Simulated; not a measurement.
# GaAs: Sb on a Ga site

What does Sb on a Ga site do to the electrons of GaAs? The defect is relaxed in a supercell and its densities are compared with the perfect crystal's.

Program: an electronic-structure code. Level of theory: DFT PBE, scalar-relativistic, plane waves, PAW. These are calculated values, not measurements.

## (1) The structure to begin with

It takes space group F-43m (No. 216, cubic). Conventional cell: a = 5.654 Å, b = 5.654 Å, c = 5.654 Å, α = 90.00°, β = 90.00°, γ = 90.00°. Ga (site symmetry -43m) has 4 As at 2.45 Å as nearest neighbours. As (site symmetry -43m) has 4 Ga at 2.45 Å as nearest neighbours.

Coordinates:

```cif
data_structure
_symmetry_space_group_name_H-M 'F-43m'
_symmetry_Int_Tables_number 216
_cell_length_a 5.6537
_cell_length_b 5.6537
_cell_length_c 5.6537
_cell_angle_alpha 90.000
_cell_angle_beta 90.000
_cell_angle_gamma 90.000
_cell_volume 180.72
loop_
_atom_site_label
_atom_site_type_symbol
_atom_site_symmetry_multiplicity
_atom_site_Wyckoff_symbol
_atom_site_fract_x
_atom_site_fract_y
_atom_site_fract_z
_atom_site_occupancy
Ga1 Ga 4 a 0.00000 0.00000 0.00000 1
As1 As 4 c 0.25000 0.75000 0.75000 1
```

The runs take a perfect supercell of 54 atoms; the defect goes to fractional position (0.000, 0.000, 0.000).

## (2) The perfect supercell

input.yaml reads:

```yaml
crystal:
  lattice:
    - [0.0, 8.48055, 8.48055]
    - [8.48055, 0.0, 8.48055]
    - [8.48055, 8.48055, 0.0]
  atoms:
    - { symbol: Ga, position: [0.0, 0.0, 0.0] }
    - { symbol: Ga, position: [0.0, 0.0, 0.333333] }
    - { symbol: Ga, position: [0.0, 0.0, 0.666667] }
    - { symbol: Ga, position: [0.0, 0.333333, 0.0] }
    - { symbol: Ga, position: [0.0, 0.333333, 0.333333] }
    - { symbol: Ga, position: [0.0, 0.333333, 0.666667] }
    - { symbol: Ga, position: [0.0, 0.666667, 0.0] }
    - { symbol: Ga, position: [0.0, 0.666667, 0.333333] }
    - { symbol: Ga, position: [0.0, 0.666667, 0.666667] }
    - { symbol: Ga, position: [0.333333, 0.0, 0.0] }
    - { symbol: Ga, position: [0.333333, 0.0, 0.333333] }
    - { symbol: Ga, position: [0.333333, 0.0, 0.666667] }
    - { symbol: Ga, position: [0.333333, 0.333333, 0.0] }
    - { symbol: Ga, position: [0.333333, 0.333333, 0.333333] }
    - { symbol: Ga, position: [0.333333, 0.333333, 0.666667] }
    - { symbol: Ga, position: [0.333333, 0.666667, 0.0] }
    - { symbol: Ga, position: [0.333333, 0.666667, 0.333333] }
    - { symbol: Ga, position: [0.333333, 0.666667, 0.666667] }
    - { symbol: Ga, position: [0.666667, 0.0, 0.0] }
    - { symbol: Ga, position: [0.666667, 0.0, 0.333333] }
    - { symbol: Ga, position: [0.666667, 0.0, 0.666667] }
    - { symbol: Ga, position: [0.666667, 0.333333, 0.0] }
    - { symbol: Ga, position: [0.666667, 0.333333, 0.333333] }
    - { symbol: Ga, position: [0.666667, 0.333333, 0.666667] }
    - { symbol: Ga, position: [0.666667, 0.666667, 0.0] }
    - { symbol: Ga, position: [0.666667, 0.666667, 0.333333] }
    - { symbol: Ga, position: [0.666667, 0.666667, 0.666667] }
    - { symbol: As, position: [0.083333, 0.083333, 0.083333] }
    - { symbol: As, position: [0.083333, 0.083333, 0.416667] }
    - { symbol: As, position: [0.083333, 0.083333, 0.75] }
    - { symbol: As, position: [0.083333, 0.416667, 0.083333] }
    - { symbol: As, position: [0.083333, 0.416667, 0.416667] }
    - { symbol: As, position: [0.083333, 0.416667, 0.75] }
    - { symbol: As, position: [0.083333, 0.75, 0.083333] }
    - { symbol: As, position: [0.083333, 0.75, 0.416667] }
    - { symbol: As, position: [0.083333, 0.75, 0.75] }
    - { symbol: As, position: [0.416667, 0.083333, 0.083333] }
    - { symbol: As, position: [0.416667, 0.083333, 0.416667] }
    - { symbol: As, position: [0.416667, 0.083333, 0.75] }
    - { symbol: As, position: [0.416667, 0.416667, 0.083333] }
    - { symbol: As, position: [0.416667, 0.416667, 0.416667] }
    - { symbol: As, position: [0.416667, 0.416667, 0.75] }
    - { symbol: As, position: [0.416667, 0.75, 0.083333] }
    - { symbol: As, position: [0.416667, 0.75, 0.416667] }
    - { symbol: As, position: [0.416667, 0.75, 0.75] }
    - { symbol: As, position: [0.75, 0.083333, 0.083333] }
    - { symbol: As, position: [0.75, 0.083333, 0.416667] }
    - { symbol: As, position: [0.75, 0.083333, 0.75] }
    - { symbol: As, position: [0.75, 0.416667, 0.083333] }
    - { symbol: As, position: [0.75, 0.416667, 0.416667] }
    - { symbol: As, position: [0.75, 0.416667, 0.75] }
    - { symbol: As, position: [0.75, 0.75, 0.083333] }
    - { symbol: As, position: [0.75, 0.75, 0.416667] }
    - { symbol: As, position: [0.75, 0.75, 0.75] }
basis:
  ecutwfc: 420
  fft_grid_basis: typed
kpoints:
  mp_grid: { grid: [1, 1, 1] }
hamiltonian:
  xc: pbe
  pseudopotentials: { kind: paw }
scf:
  occupations: { method: gaussian, width: 0.05 }
output:
  forces: true
  stress: false
  eigenvalues: true
  bader: false
  write_density: true
  volumetric_format: npy
```

Command:

```console
dft run input.yaml --threads 8 --pin off --max-ram 16384MiB --backend cpu --events-out ev --progress --plain --runs-dir out
```

Output, cut to the lines that bear on the results:

```text
Warning: the atoms were moved onto the symmetric positions of the space group found under crystal.symmetry.tolerance 1.0e-5 (fractional; no operation is sought that the atoms, as they stand in a round, miss by more than twice it, and no atom is moved by as much as it), and the run uses [...]
Warning: RAYON_NUM_THREADS=8 ignored (pool sized by the plan → 8); use --threads N
[...]
Pseudopotentials: kind: paw
Pseudopotential: Ga, paw, valence charge 13, recommended cutoff 420 eV (normal), Ga.paw
Pseudopotential: As, paw, valence charge 15, recommended cutoff 420 eV (normal), As.paw
Functional definition: PBE
[...]
Crystal: 54 atoms, lattice volume = 1219.838 Å³
Basis set: ecut = 420 eV, 23829 PW (Γ), exchange–correlation on 162×162×162 points (8 copies of the dense FFT grid, shifted against one another)
[...]
k-points: 1
[...]
SCF iter   1: F=—  HF=-233260.003263 eV  |F-HF|=—  |Δ(HF+E_count)|=         —  Δρ=5.14e-3  dr2=3.65e-1  ethr=1.77e-3  ⟨swp⟩=5.0  Hψ=1490  notcnv=0  defer=27
[...]
SCF iter   9: F=-233259.910695 eV  HF=-233259.910695 eV  |F-HF|=5.23e-8  |Δ(HF+E_count)|=   3.62e-7  Δρ=2.11e-6  dr2=2.84e-8  ethr=1.32e-11  ⟨swp⟩=10.0  Hψ=1856  notcnv=0
[...]
SCF converged after 9 iterations
Free energy (F): -233259.910695 eV
[...]
E sigma→0 (E₀):  -233259.910695 eV
Fermi energy:    8.551590 eV
[...]
--- Forces (eV/Å), atoms counted from 1 ---
  atom   1  Ga    -0.00000000    -0.00000000     0.00000000
  atom   2  Ga    -0.00000000    -0.00000000     0.00000000
  atom   3  Ga    -0.00000000    -0.00000000     0.00000000
  atom   4  Ga    -0.00000000    -0.00000000     0.00000000
  atom   5  Ga    -0.00000000    -0.00000000     0.00000000
  atom   6  Ga    -0.00000000    -0.00000000    -0.00000000
  atom   7  Ga    -0.00000000    -0.00000000    -0.00000000
  atom   8  Ga    -0.00000000    -0.00000000    -0.00000000
[...]
--- Band table (eV) ---
[...]
```

It took 6.9 s on 8 threads of Intel Xeon Platinum 8259CL at 2.50GHz (Skylake/Cascade Lake), shared host; peak memory 1.9 GiB.

## (3) Relaxing the defect cell

Atoms within 3.2 Å of the site are nudged at random by about 0.03 Å and given small starting moments, so that symmetry and spin can break.

input.yaml: that of step 2 with these lines changed.

```diff
@@ -6,3 +6,3 @@
   atoms:
-    - { symbol: Ga, position: [0.0, 0.0, 0.0] }
+    - { symbol: Sb, position: [0.0021836688, -0.0047106723, 0.002534358], spin: 0.5 }
     - { symbol: Ga, position: [0.0, 0.0, 0.333333] }
@@ -33,5 +33,5 @@
     - { symbol: Ga, position: [0.666667, 0.666667, 0.666667] }
-    - { symbol: As, position: [0.083333, 0.083333, 0.083333] }
+    - { symbol: As, position: [0.090120588, 0.0772762073, 0.0810184963], spin: 0.5 }
     - { symbol: As, position: [0.083333, 0.083333, 0.416667] }
-    - { symbol: As, position: [0.083333, 0.083333, 0.75] }
+    - { symbol: As, position: [0.0829911434, 0.0846659825, 0.7490097313], spin: 0.5 }
     - { symbol: As, position: [0.083333, 0.416667, 0.083333] }
@@ -39,3 +39,3 @@
     - { symbol: As, position: [0.083333, 0.416667, 0.75] }
-    - { symbol: As, position: [0.083333, 0.75, 0.083333] }
+    - { symbol: As, position: [0.0841337942, 0.7510205358, 0.0822260994], spin: 0.5 }
     - { symbol: As, position: [0.083333, 0.75, 0.416667] }
@@ -51,3 +51,3 @@
     - { symbol: As, position: [0.416667, 0.75, 0.75] }
-    - { symbol: As, position: [0.75, 0.083333, 0.083333] }
+    - { symbol: As, position: [0.7507139407, 0.082190596, 0.0822357574], spin: 0.5 }
     - { symbol: As, position: [0.75, 0.083333, 0.416667] }
@@ -60,2 +60,4 @@
     - { symbol: As, position: [0.75, 0.75, 0.75] }
+magnetization:
+  spin_polarized: true
 basis:
@@ -73,5 +75,10 @@
   stress: false
-  eigenvalues: true
+  eigenvalues: false
   bader: false
-  write_density: true
+  write_density: false
   volumetric_format: npy
+  populations: true
+relax:
+  adjacent_minimum: "off"
+  max_steps: 25
+  f_tol: 0.05
```

Command:

```console
dft run input.yaml --threads 8 --pin off --max-ram 16384MiB --backend cpu --events-out ev --progress --plain --runs-dir out
```

Output:

```text
settings of this run that can trade accuracy for cost: output.eigenvalues: false. Do not mix this run's numbers with those of runs without the same settings; the input reference describes each key
Warning: RAYON_NUM_THREADS=8 ignored (pool sized by the plan → 8); use --threads N
Engine: dft, x86_64-unknown-linux-gnu
[... 1 set-up line as earlier in the session ...]
Pseudopotential: Sb, paw, valence charge 15, recommended cutoff 420 eV (normal), Sb.paw
[... 3 set-up lines as earlier in the session ...]
  parameter kappa = 0.804
  parameter beta = 0.06672455060314922
  exchange = pbe_x(kappa = kappa, mu = beta*pi^2/3)
  correlation = pbe_c(beta = beta)
Crystal: 54 atoms, lattice volume = 1219.838 Å³
Basis set: ecut = 420 eV, 23829 PW (Γ), exchange–correlation on 162×162×162 points (8 copies of the dense FFT grid, shifted against one another)
Bands: 457, of which v1, the nominal top of the filled ones, is band 379 counted from 1 (378 counted from 0)
Symmetry: 1 space group operations
Space group: P1 (ITA 1), of the structure as read, at distance tolerance 1.1e-4 Å
Magnetic group: BNS 1.1 (UNI 1), of the structure as read, at distance tolerance 1.1e-4 Å
k-points: 1
Non-local potential: Sb, projectors of the file, l = 0: 2, l = 1: 2, l = 2: 2, l = 3: 2
Non-local potential: Ga, projectors of the file, l = 0: 2, l = 1: 2, l = 2: 3, l = 3: 1
Non-local potential: As, projectors of the file, l = 0: 2, l = 1: 2, l = 2: 3, l = 3: 1
PAW form: soft (Blöchl's): semilocal exchange-correlation on the pseudo side does not see the compensation charge
PAW one-centre angular grid: Sb, 590 points (default); XC on 64 Gauss nodes
PAW one-centre angular grid: Ga, 590 points (default); XC on 64 Gauss nodes
PAW one-centre angular grid: As, 590 points (default); XC on 64 Gauss nodes
Initial density: superposition of atomic densities (chi_scale 0.1, normalization cell)
Starting moments: Σ|m| = 2.5 μB on 5 of 54 sites
Initial wavefunctions: pseudopotential atomic-orbital guess
Functional: x = pbe(κ = 0.804, μ = 0.2195149727645171), c = pbe(β = 0.06672455060314922)
SCF iter   1: F=—  HF=-235964.361936 eV  |F-HF|=—  |Δ(HF+E_count)|=         —  Δρ=2.35e-2 (↑2.35e-2 ↓2.34e-2)  dr2=2.62e1  dr2_m=1.44e0  M=0.000 μB ∫|m|=0.278 μB  β_m=0.30  ethr=3.10e-3  ⟨swp⟩=6.0  Hψ=3544  notcnv=0
preconditioner: auto → Resta (q_TF=auto, 2.520 Å⁻¹)  ε∞=3.7  [insulator: Δε(μ)=0.531 eV  Ē_g=14.128 eV  σ=0.050 eV  W_gap=1.00  n_scr=330 (ndim 8)  ℏωp=23.2 eV  f_vac=0.000  D(μ)=0.00/eV (n_scr^D=0)  ε∞_Penn≈3.7]
spin=Collinear: Resta preconditioning applied to the charge; magnetization (m = ρ↑ − ρ↓) channel mixes plain (no charge-response kernel on spin).
SCF iter   2: F=—  HF=-235960.807302 eV  |F-HF|=—  |Δ(HF+E_count)|=    3.55e0  Δρ=1.72e-2 (↑1.72e-2 ↓1.72e-2)  dr2=1.25e1  dr2_m=7.11e-1  M=0.000 μB ∫|m|=0.218 μB  β_m=0.30  ethr=3.10e-3  ⟨swp⟩=2.0  Hψ=1068  notcnv=0  defer=140
SCF iter   3: F=—  HF=-235958.563049 eV  |F-HF|=—  |Δ(HF+E_count)|=    2.24e0  Δρ=7.55e-3 (↑7.15e-3 ↓7.55e-3)  dr2=1.26e0  dr2_m=3.51e-1  M=0.000 μB ∫|m|=0.163 μB  β_m=0.30  ethr=1.65e-3  ⟨swp⟩=4.0  Hψ=1018  notcnv=0  defer=140
SCF iter   4: F=—  HF=-235958.575954 eV  |F-HF|=—  |Δ(HF+E_count)|=   1.29e-2  Δρ=4.44e-3 (↑4.25e-3 ↓4.44e-3)  dr2=1.73e-1  dr2_m=1.74e-1  M=0.000 μB ∫|m|=0.130 μB  β_m=0.30  ethr=1.66e-4  ⟨swp⟩=2.0  Hψ=1542  notcnv=0  defer=148
SCF iter   5: F=—  HF=-235958.628124 eV  |F-HF|=—  |Δ(HF+E_count)|=   5.22e-2  Δρ=3.00e-3 (↑2.93e-3 ↓3.00e-3)  dr2=6.30e-2  dr2_m=8.59e-2  M=0.000 μB ∫|m|=0.100 μB  β_m=0.30  ethr=2.28e-5  ⟨swp⟩=2.0  Hψ=930  notcnv=0  defer=148
SCF iter   6: F=—  HF=-235958.679092 eV  |F-HF|=—  |Δ(HF+E_count)|=   5.10e-2  Δρ=2.00e-3 (↑2.00e-3 ↓2.00e-3)  dr2=8.06e-3  dr2_m=4.25e-2  M=0.000 μB ∫|m|=0.078 μB  β_m=0.30  ethr=8.32e-6  ⟨swp⟩=2.0  Hψ=1250  notcnv=0  defer=148
[... 126 lines left out ...]
    - { symbol: As, position: [0.0914376639678579, 0.09063450689331128, 0.09109173972540588] }
    - { symbol: As, position: [0.0845012114016636, 0.08439950961668884, 0.4154645648671875] }
    - { symbol: As, position: [0.09147406831594562, 0.09089362752536156, 0.7263855575238801] }
    - { symbol: As, position: [0.08447811496528349, 0.4153460247534101, 0.08443070130728716] }
    - { symbol: As, position: [0.0845442504512127, 0.4154331320697183, 0.4155708721046465] }
    - { symbol: As, position: [0.08344885313960382, 0.41642131380766045, 0.7500925364327645] }
    - { symbol: As, position: [0.09149041075242959, 0.726093387621429, 0.09126135100076221] }
    - { symbol: As, position: [0.08342442681574708, 0.7498265312558829, 0.4167308829903926] }
    - { symbol: As, position: [0.08336423021042477, 0.7500032588982948, 0.7500294452769908] }
    - { symbol: As, position: [0.41563525350972513, 0.08442578556036989, 0.08443247138917759] }
    - { symbol: As, position: [0.4156857353343353, 0.08436082041062795, 0.415482344069065] }
    - { symbol: As, position: [0.41704242392495255, 0.08312964618857949, 0.7498074110165462] }
    - { symbol: As, position: [0.4157533199922269, 0.4153708558944101, 0.08442872018820652] }
    - { symbol: As, position: [0.41671219013009375, 0.4165227404408741, 0.41657443346690237] }
    - { symbol: As, position: [0.41668345830580167, 0.4165541795876866, 0.7501374351245322] }
    - { symbol: As, position: [0.41719833723038297, 0.7496605283856135, 0.08320540750438743] }
    - { symbol: As, position: [0.4166743049193857, 0.7501229837433296, 0.41658454729552585] }
    - { symbol: As, position: [0.416788721000273, 0.7499819620303612, 0.7499719853016257] }
    - { symbol: As, position: [0.726863398128691, 0.0907759006481339, 0.09103716176629995] }
    - { symbol: As, position: [0.750391621129286, 0.08317210833146144, 0.4162412976293654] }
    - { symbol: As, position: [0.7500986517895161, 0.08320277444650104, 0.7499549362182178] }
    - { symbol: As, position: [0.7504990047536102, 0.4159988877831215, 0.0833163513225399] }
    - { symbol: As, position: [0.7502438823620206, 0.4165384270699717, 0.41660152632931746] }
    - { symbol: As, position: [0.7501069371707958, 0.4165211218142004, 0.7500542269470043] }
    - { symbol: As, position: [0.7501453628926535, 0.7498991196968505, 0.08327650588554059] }
    - { symbol: As, position: [0.7501631456137189, 0.7499775705708306, 0.4165598732957754] }
    - { symbol: As, position: [0.7501556831464519, 0.7498477210984286, 0.7499778250949191] }
--- Löwdin populations: 54 sites ---
  site symbol       q [e]    m [muB]
     0     Sb     14.5689    -0.0000
     1     Ga     12.9112     0.0000
     2     Ga     12.9110     0.0000
     3     Ga     12.9112     0.0000
     4     Ga     12.8802     0.0000
     5     Ga     12.9110    -0.0000
     6     Ga     12.9109     0.0000
     7     Ga     12.9112     0.0000
     8     Ga     12.8847     0.0000
     9     Ga     12.9109    -0.0000
    10     Ga     12.8801     0.0000
    11     Ga     12.9111     0.0000
    12     Ga     12.8802     0.0000
    13     Ga     12.8802    -0.0000
    14     Ga     12.8862    -0.0000
    15     Ga     12.9110     0.0000
    16     Ga     12.8862    -0.0000
    17     Ga     12.8861    -0.0000
    18     Ga     12.9110     0.0000
    19     Ga     12.9111     0.0000
    20     Ga     12.8848     0.0000
    21     Ga     12.9111     0.0000
    22     Ga     12.8863    -0.0000
    23     Ga     12.8862    -0.0000
    24     Ga     12.8848     0.0000
    25     Ga     12.8862    -0.0000
    26     Ga     12.8848     0.0000
    27     As     15.0924    -0.0000
    28     As     15.0680     0.0000
    29     As     15.0934     0.0000
    30     As     15.0681     0.0000
    31     As     15.0681     0.0000
    32     As     15.0734    -0.0000
    33     As     15.0929    -0.0000
    34     As     15.0734    -0.0000
    35     As     15.0733    -0.0000
    36     As     15.0681     0.0000
    37     As     15.0680     0.0000
    38     As     15.0731     0.0000
    39     As     15.0681     0.0000
    40     As     15.0726     0.0000
    41     As     15.0725     0.0000
    42     As     15.0732     0.0000
    43     As     15.0726     0.0000
    44     As     15.0732    -0.0000
    45     As     15.0923    -0.0000
    46     As     15.0732    -0.0000
    47     As     15.0732    -0.0000
    48     As     15.0734    -0.0000
    49     As     15.0726     0.0000
    50     As     15.0733    -0.0000
    51     As     15.0733    -0.0000
    52     As     15.0733    -0.0000
    53     As     15.0769    -0.0000
  spilling = 0.001445 (of n_electrons = 758.000000)
settings of this run that can trade accuracy for cost: output.eigenvalues: false. Do not mix this run's numbers with those of runs without the same settings; the input reference describes each key
```

It took 44 s on 8 threads of Intel Xeon Platinum 8259CL at 2.50GHz (Skylake/Cascade Lake), shared host; peak memory 3.2 GiB.

```
step  energy from step 1 (eV)  largest force component (eV/Å)
   1                    0.000                           1.934
   2                   -1.018                           0.394
   3                   -1.076                           0.040
   4                   -1.076                           0.039
```

(Part 1 of 3 ends here.)
